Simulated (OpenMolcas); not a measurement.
# Re²⁺ among point charges: CASSCF and CASPT2 levels and susceptibility

Aim: the splitting of the states of Re²⁺ in the field of 4 point charges, its lowest levels with spin-orbit coupling and its magnetic susceptibility.

The numbers are computed with OpenMolcas 26.06 (state-averaged CASSCF and CASPT2, spin-orbit coupling by RASSI with atomic mean-field integrals), except any that are marked as measured or tabulated.

### 1 The atom as given

| Quantity | Value |
| --- | --- |
| Species | Re²⁺ (rhenium, Z = 75, 73 electrons) |
| Basis | ANO-RCC-VDZP [7s6p4d2f1g], 68 functions |
| Scalar Hamiltonian | DKH2, point nucleus |
| Inactive shells | 1s 2s 2p 3s 3p 3d 4s 4p 4d 4f 5s 5p |
| Active space | 5 electrons in 5 orbitals (5d) |
| Some configurations of this space | 5d5 |
| Orbitals | optimised for each spin and parity, averaged over all roots |

The outer shells:

5d5
```
5d [↑ ][↑ ][↑ ][↑ ][↑ ]
```

The ion sits among 4 point charges of -2 e arranged as a tetrahedron (Td), 2.21 Å from the ion.

Each step is its own input file, run in one work folder so that later steps find the files of earlier ones. Labels, J, g values, rates, χT and fits are worked out afterwards by a script from the matrices that RASSI stores.

### 2 Basis and integrals

Contents of a.inp:

```
&GATEWAY
Coord
1

Re 0.0 0.0 0.0
Basis=ANO-RCC-VDZP
Group=NoSym
NoMove
AngMom=0.0 0.0 0.0
AMFI
XField
4 Angstrom 0
1.275944 1.275944 1.275944 -2.000000
1.275944 -1.275944 -1.275944 -2.000000
-1.275944 1.275944 -1.275944 -2.000000
-1.275944 -1.275944 1.275944 -2.000000
&SEWARD
```

Command:

```bash
> OMP_NUM_THREADS=1 MOLCAS_MEM=1689 MOLCAS_PROJECT=a pymolcas a.inp > a.log
```

The program printed:

```text
Basis set label: RE.ANO-RCC...7S6P4D2F1G.

      Electronic valence basis set:
      ------------------
      Associated Effective Charge  75.000000 au
      Associated Actual Charge     75.000000 au
      Nuclear Model: Point charge

      Shell  nPrim  nBasis  Cartesian Spherical Contaminant
         s      24       7        X
         p      21       6        X
         d      15       4                 X
         f      11       2                 X
         g       4       1                 X
                  Relativistic Douglas-Kroll-Hess integrals:
                    - DKH order of Hamiltonian: 2
                    - DKH order of Properties : 0
                  Atomic mean-field integrals
```

### 3 Reference wave functions, sextets, 1 root

Contents of a.inp:

```
&RASSCF
FileOrb=start.orb
Symmetry=1
Spin=6
nActEl=5 0 0
Inactive=34
Ras2=5
CIRoot=1 1 1
SDav=1
CIMx=300
Iter=120 100
PrWF=0.3
OrbListing=Nothing
MaxOrb=0
>>> COPY $Project.JobIph JOB001
```

start.orb holds the contracted functions of the basis, ordered by shell, or the orbitals of the step before.

The program printed (excerpt; [...] marks lines left out):

```text
[...]
      Number of active orbitals                  5
[...]
      Spin quantum number                      2.5
[...]
      Active orbitals                            5
[...]
      Number of CSFs                             1
      Number of root(s) required                 1
[...]
      Convergence after 11 iterations
[...]
      Natural orbitals and occupation numbers for root  1
      sym 1:   1.000000   1.000000   1.000000   1.000000   1.000000
::    RASSCF root number  1 Total energy: -16679.67526156
```

### 4 CASSCF: quartets, 24 roots

Contents of a.inp:

```
&RASSCF
FileOrb=start.orb
Symmetry=1
Spin=4
nActEl=5 0 0
Inactive=34
Ras2=5
CIRoot=24 24 1
SDav=24
CIMx=300
Iter=120 100
PrWF=0.3
OrbListing=Nothing
MaxOrb=0
>>> COPY $Project.JobIph JOB002
```

The program printed (excerpt; [...] marks lines left out):

```text
[...]
      Number of active orbitals                  5
[...]
      Spin quantum number                      1.5
[...]
      Active orbitals                            5
[...]
      Number of CSFs                            24
      Number of root(s) required                24
[...]
      Convergence after 10 iterations
[...]
      Natural orbitals and occupation numbers for root  1
      sym 1:   0.749108   1.247545   0.444076   0.992406   1.566864
      Natural orbitals and occupation numbers for root  2
      sym 1:   1.220925   0.419211   0.777162   0.989283   1.593419
      Natural orbitals and occupation numbers for root  3
      sym 1:   0.985954   0.931855   1.734779   0.269618   1.077794
::    RASSCF root number  1 Total energy: -16679.58260621
::    RASSCF root number  2 Total energy: -16679.58260621
::    RASSCF root number  3 Total energy: -16679.58260621
[...]
::    RASSCF root number 21 Total energy: -16679.51152327
::    RASSCF root number 22 Total energy: -16679.50867952
::    RASSCF root number 23 Total energy: -16679.50867952
::    RASSCF root number 24 Total energy: -16679.50867952
```

### 5 CASSCF: doublets, 75 roots

Contents of a.inp:

```
&RASSCF
FileOrb=start.orb
Symmetry=1
Spin=2
nActEl=5 0 0
Inactive=34
Ras2=5
CIRoot=75 75 1
SDav=75
CIMx=300
Iter=120 100
PrWF=0.3
OrbListing=Nothing
MaxOrb=0
>>> COPY $Project.JobIph JOB003
```

Command:

```bash
> OMP_NUM_THREADS=1 MOLCAS_MEM=1689 MOLCAS_PROJECT=a pymolcas a.inp > a.log
```

The program printed (excerpt; [...] marks lines left out):

```text
[...]
      Number of active orbitals                  5
[...]
      Spin quantum number                      0.5
[...]
      Active orbitals                            5
[...]
      Number of CSFs                            75
      Number of root(s) required                75
[...]
      Convergence after  9 iterations
[...]
      Natural orbitals and occupation numbers for root  1
      sym 1:   0.248542   0.970782   1.788391   0.261606   1.730678
      Natural orbitals and occupation numbers for root  2
      sym 1:   1.691998   0.281251   0.288619   0.935035   1.803097
      Natural orbitals and occupation numbers for root  3
      sym 1:   0.973572   0.245193   1.785237   0.260075   1.735923
::    RASSCF root number  1 Total energy: -16679.54394760
::    RASSCF root number  2 Total energy: -16679.54394760
::    RASSCF root number  3 Total energy: -16679.54394760
[...]
::    RASSCF root number 27 Total energy: -16679.50180850
::    RASSCF root number 28 Total energy: -16679.50180850
::    RASSCF root number 29 Total energy: -16679.50180850
::    RASSCF root number 30 Total energy: -16679.49839429
```

### 6 RASSI: spin-orbit coupling between the states

Contents of a.inp:

```
&RASSI
NrOfJobIphs=3 1 24 75
1
1 2 3 4 5 6 7 8 9 10 11 12 13 14 15 16 17 18 19 20 21 22 23 24
1 2 3 4 5 6 7 8 9 10 11 12 13 14 15 16 17 18 19 20 21 22 23 24 25 26 27
28 29 30 31 32 33 34 35 36 37 38 39 40 41 42 43 44 45 46 47 48 49 50 51
52 53 54 55 56 57 58 59 60 61 62 63 64 65 66 67 68 69 70 71 72 73 74 75
IphNames
JOB001
JOB002
JOB003
EJob
SpinOrbit
DIPRint=1.0
SOCoupling=1000.0
Subsets=2
Property=9
'ANGMOM' 1 'ANGMOM' 2 'ANGMOM' 3 'MLTPL  1' 1 'MLTPL  1' 2 'MLTPL  1' 3
'AMFI' 1 'AMFI' 2 'AMFI' 3
SOProperty=3
'ANGMOM' 1 'ANGMOM' 2 'ANGMOM' 3
```

The program printed:

```text
SPIN-FREE ENERGIES:
  (Shifted by EMIN (a.u.) =     -16679.6752615553)

 SF State       Relative EMIN(au)   Rel lowest level(eV)    D:o, cm**(-1)      L_eff

     1             0.0000000000        0.0000000000              0.0000         0.0
     2             0.0926553478        2.5212804577          20335.4983         3.4
     3             0.0926553478        2.5212804577          20335.4983         3.4
     4             0.0926553478        2.5212804577          20335.4983         3.4
     5             0.0959900325        2.6120218506          21067.3770         3.8
     6             0.0959900325        2.6120218506          21067.3770         3.8
     7             0.0959900325        2.6120218506          21067.3770         3.8
     8             0.0978535128        2.6627297331          21476.3637         3.9
     9             0.1008728573        2.7448902825          22139.0332         3.8
    10             0.1008728573        2.7448902825          22139.0332         3.8
    11             0.1159842068        3.1560910485          25455.5910         2.0
    12             0.1159842068        3.1560910485          25455.5910         2.0
    13             0.1159842068        3.1560910485          25455.5910         2.0
    14             0.1236794093        3.3654881771          27144.4928         1.9
    15             0.1236794093        3.3654881771          27144.4928         1.9
    16             0.1236794093        3.3654881771          27144.4928         1.9
    17             0.1242729584        3.3816394711          27274.7617         1.9
    18             0.1242729584        3.3816394711          27274.7617         1.9
    26             0.1313139570        3.5732348032          28820.0823         5.1
    27             0.1313139570        3.5732348032          28820.0823         5.1
    28             0.1313139570        3.5732348032          28820.0823         5.1
    29             0.1343243040        3.6551505177          29480.7771         5.2
    30             0.1367615594        3.7214716166          30015.6928         5.6
    31             0.1367615594        3.7214716166          30015.6928         5.6
    32             0.1367615594        3.7214716166          30015.6928         5.6
    33             0.1407980672        3.8313105883          30901.6039         5.6
    34             0.1407980672        3.8313105883          30901.6039         5.6
    35             0.1407980672        3.8313105883          30901.6039         5.6
    36             0.1410872631        3.8391800094          30965.0750         5.5
    37             0.1410872631        3.8391800094          30965.0750         5.5
    38             0.1414445968        3.8489035547          31043.5007         5.8
    39             0.1520977492        4.1387906002          33381.5974         3.5
    40             0.1520977492        4.1387906002          33381.5974         3.5
    41             0.1520977492        4.1387906002          33381.5974         3.5
    42             0.1613950432        4.3917828592          35422.1176         3.4
    43             0.1613950432        4.3917828592          35422.1176         3.4
    19             0.1635946333        4.4516367557          35904.8718         2.9
    20             0.1637382885        4.4555458126          35936.4005         2.9
    21             0.1637382885        4.4555458126          35936.4005         2.9
    22             0.1637382885        4.4555458126          35936.4005         2.9
Eigenvalues of complex Hamiltonian:
   -----------------------------------
  (Shifted by EMIN (a.u.) =     -16679.6752615553)

 SO State       Relative EMIN(au)   Rel lowest level(eV)    D:o, cm**(-1)     J-value

     1            -0.0074525349        0.0000000000              0.0000         2.0
     2            -0.0074525349        0.0000000000              0.0000         2.0
     3            -0.0074190061        0.0009123642              7.3587         1.9
     4            -0.0074190061        0.0009123642              7.3587         2.3
     5            -0.0074190061        0.0009123642              7.3587         1.9
     6            -0.0074190061        0.0009123642              7.3587         1.8
     7             0.0733168002        2.1978455744          17726.8200         2.5
     8             0.0733168002        2.1978455747          17726.8201         1.7
     9             0.0733168002        2.1978455747          17726.8201         1.7
    10             0.0733168002        2.1978455744          17726.8200         2.5
    11             0.0791862562        2.3575616076          19015.0167         2.6
    12             0.0791862562        2.3575616076          19015.0167         2.6
    13             0.0845478825        2.5034588928          20191.7577         2.6
    14             0.0845478825        2.5034588928          20191.7577         2.7
    15             0.0845478825        2.5034588927          20191.7577         2.7
    16             0.0845478825        2.5034588927          20191.7577         2.7
    17             0.0847577875        2.5091706968          20237.8265         2.7
    18             0.0847577875        2.5091706968          20237.8265         2.7
    19             0.0856097787        2.5323545606          20424.8170         2.1
    20             0.0856097787        2.5323545606          20424.8170         2.1
    21             0.0881378712        2.6011474606          20979.6691         3.7
    22             0.0881378712        2.6011474606          20979.6691         3.7
    23             0.0881495020        2.6014639522          20982.2218         3.9
    24             0.0881495020        2.6014639522          20982.2218         3.9
    25             0.0881495020        2.6014639521          20982.2218         3.6
    26             0.0881495020        2.6014639521          20982.2218         3.6
    27             0.0902904584        2.6597223430          21452.1074         3.3
    28             0.0902904584        2.6597223431          21452.1074         4.0
    29             0.0902904584        2.6597223430          21452.1074         3.3
    30             0.0902904584        2.6597223431          21452.1074         4.0
    31             0.0905724620        2.6673960509          21514.0000         3.4
    32             0.0905724620        2.6673960508          21514.0000         3.2
    33             0.0905724620        2.6673960508          21514.0000         3.2
    34             0.0905724620        2.6673960509          21514.0000         3.4
    35             0.0923757535        2.7164661132          21909.7768         3.4
    36             0.0923757535        2.7164661132          21909.7768         3.4
    37             0.0933524359        2.7430429948          22124.1338         3.8
    38             0.0933524359        2.7430429948          22124.1338         3.8
    39             0.0950751591        2.7899206814          22502.2278         3.7
    40             0.0950751591        2.7899206814          22502.2278         3.7
    41             0.0950751591        2.7899206814          22502.2278         3.5
Weights of the five most important spin-orbit-free states for each spin-orbit state.

 SO State  Total energy (au)           Spin-free states, spin, and weights
 -------------------------------------------------------------------------------------------------------
    1        -0.007453       1 2.5  0.9334   16 1.5  0.0140   14 1.5  0.0140   15 1.5  0.0140    3 1.5  0.0068
    2        -0.007453       1 2.5  0.9334   16 1.5  0.0140   14 1.5  0.0140   15 1.5  0.0140    3 1.5  0.0068
    3        -0.007419       1 2.5  0.9339   14 1.5  0.0187   16 1.5  0.0122   15 1.5  0.0107    2 1.5  0.0079
    4        -0.007419       1 2.5  0.9339   16 1.5  0.0197   15 1.5  0.0138   14 1.5  0.0080    4 1.5  0.0072
    5        -0.007419       1 2.5  0.9339   15 1.5  0.0189   16 1.5  0.0138    4 1.5  0.0095   14 1.5  0.0088
    6        -0.007419       1 2.5  0.9339   14 1.5  0.0199   15 1.5  0.0120   16 1.5  0.0097    2 1.5  0.0077
    7         0.073317       4 1.5  0.1754    3 1.5  0.1145    2 1.5  0.1137    5 1.5  0.0426   39 0.5  0.0409
    8         0.073317       2 1.5  0.1554    3 1.5  0.1546    4 1.5  0.0936   41 0.5  0.0425    7 1.5  0.0385
    9         0.073317       2 1.5  0.1552    3 1.5  0.1541    4 1.5  0.0942   41 0.5  0.0426    7 1.5  0.0385
   10         0.073317       4 1.5  0.1750    3 1.5  0.1149    2 1.5  0.1138    5 1.5  0.0429   39 0.5  0.0408
   11         0.079186       3 1.5  0.1049    4 1.5  0.1049    2 1.5  0.1049    5 1.5  0.0585    6 1.5  0.0585
   12         0.079186       3 1.5  0.1049    4 1.5  0.1049    2 1.5  0.1049    5 1.5  0.0585    6 1.5  0.0585
```

These steps took 35 s in all on 1 thread of Arm Neoverse V1, shared host.

States without spin-orbit coupling:

```
state  degeneracy  E (cm-1)  free-ion L (%)
  6A1           1         0         S (100)
  4T1           3     20335          G (78)
  4T2           3     21067          G (98)
  4A1           1     21476         G (100)
   4E           2     22139          G (99)
  4T2           3     25456          D (95)
  4T1           3     27144          P (78)
   4E           2     27275          D (99)
  2T2           3     28820          I (64)
  2A2           1     29481          I (78)
  2T1           3     30016          I (86)
  2T2           3     30902          I (93)
   2E           2     30965          I (85)
  2A1           1     31044         I (100)
  2T2           3     33382          D (49)
   2E           2     35422          D (59)
  4A2           1     35905         F (100)
  4T1           3     35936          F (99)
  2T1           3     36395          F (68)
  2A2           1     36463          F (78)
  4T2           3     36561          F (93)
  2T2           3     36819          G (49)
  2A1           1     37950          G (96)
  2T1           3     38069          H (73)
```

With spin-orbit coupling:

| E (cm-1) | Degeneracy | Label | 2S+1 | g |
| --- | --- | --- | --- | --- |
| 0.0 | 2 | Γ7 | 6 | 3.29 3.29 3.29 |
| 7.4 | 4 | Γ8 | 6 |  |
| 17727 | 4 | Γ8 | 4 |  |
| 19015 | 2 | Γ7 | 4 | 0.84 0.84 0.84 |
| 20192 | 4 | Γ8 | 4 |  |
| 20238 | 2 | Γ6 | 4 | 0.08 0.08 0.08 |
| 20425 | 2 | Γ7 | 4 | 1.39 1.39 1.39 |
| 20980 | 2 | Γ6 | 4 | 0.56 0.56 0.56 |
| 20982 | 4 | Γ8 | 4 |  |
| 21452 | 4 | Γ8 | 4 |  |
| 21514 | 4 | Γ8 | 4 |  |
| 21910 | 2 | Γ7 | 4 | 0.58 0.58 0.58 |
| 22124 | 2 | Γ6 | 4 | 2.11 2.11 2.11 |
| 22502 | 4 | Γ8 | 4 |  |
| 23437 | 2 | Γ7 | 4 | 1.48 1.48 1.48 |
| 23678 | 4 | Γ8 | 4 |  |
| 24171 | 4 | Γ8 | 4 |  |
| 25006 | 2 | Γ7 | 4 | 3.65 3.65 3.65 |
| 25460 | 2 | Γ6 | 4 | 1.04 1.04 1.04 |
| 26605 | 4 | Γ8 | 4 |  |
| 27927 | 2 | Γ6 | 4 | 2.74 2.74 2.74 |
| 28576 | 4 | Γ8 | 2 |  |
| 29239 | 2 | Γ7 | 2 | 1.91 1.91 1.91 |
| 29411 | 4 | Γ8 | 4 |  |

The table of states holds 24 of 43 computed; the rest, higher up, is left out. Principal g values are given for doublets only; a zero marks a field direction without first-order Zeeman splitting.

Powder χT (cm³ K/mol): 2.24 at 2 K, 3.50 at 5 K, 4.04 at 10 K, 4.21 at 20 K, 4.25 at 50 K, 4.26 at 100 K, 4.26 at 150 K, 4.26 at 200 K, 4.26 at 250 K, 4.26 at 300 K.

A ligand-field fit to the states below 45000 cm-1 gives 10Dq = -3166 cm-1, B = 672 cm-1 and C = 2991 cm-1 (C/B = 4.45), with a deviation of 308 cm-1.

Orbitals of the lowest block (energies include the constant potential of the surroundings):

```
shell     space  energy (hartree)  mean occupation  ⟨r²⟩ (bohr²)
   1s  inactive        -2641.6529            2.000      0.000416
   2s  inactive         -462.5546            2.000       0.00679
   2p  inactive         -405.2028            6.000       0.00563
   3s  inactive         -108.4648            2.000        0.0443
   3p  inactive          -91.1376            6.000        0.0450
   3d  inactive          -70.6338           10.000        0.0377
   4s  inactive          -22.8622            2.000         0.220
   4p  inactive          -17.0443            6.000         0.248
   4d  inactive           -9.4363           10.000         0.290
   4f  inactive           -0.9640           14.000         0.405
   5s  inactive           -2.4419            2.000          1.25
   5p  inactive           -0.8630            6.000          1.66
   5d      RAS2                              5.000          4.10
```

(Continued in part 2 of 2.)
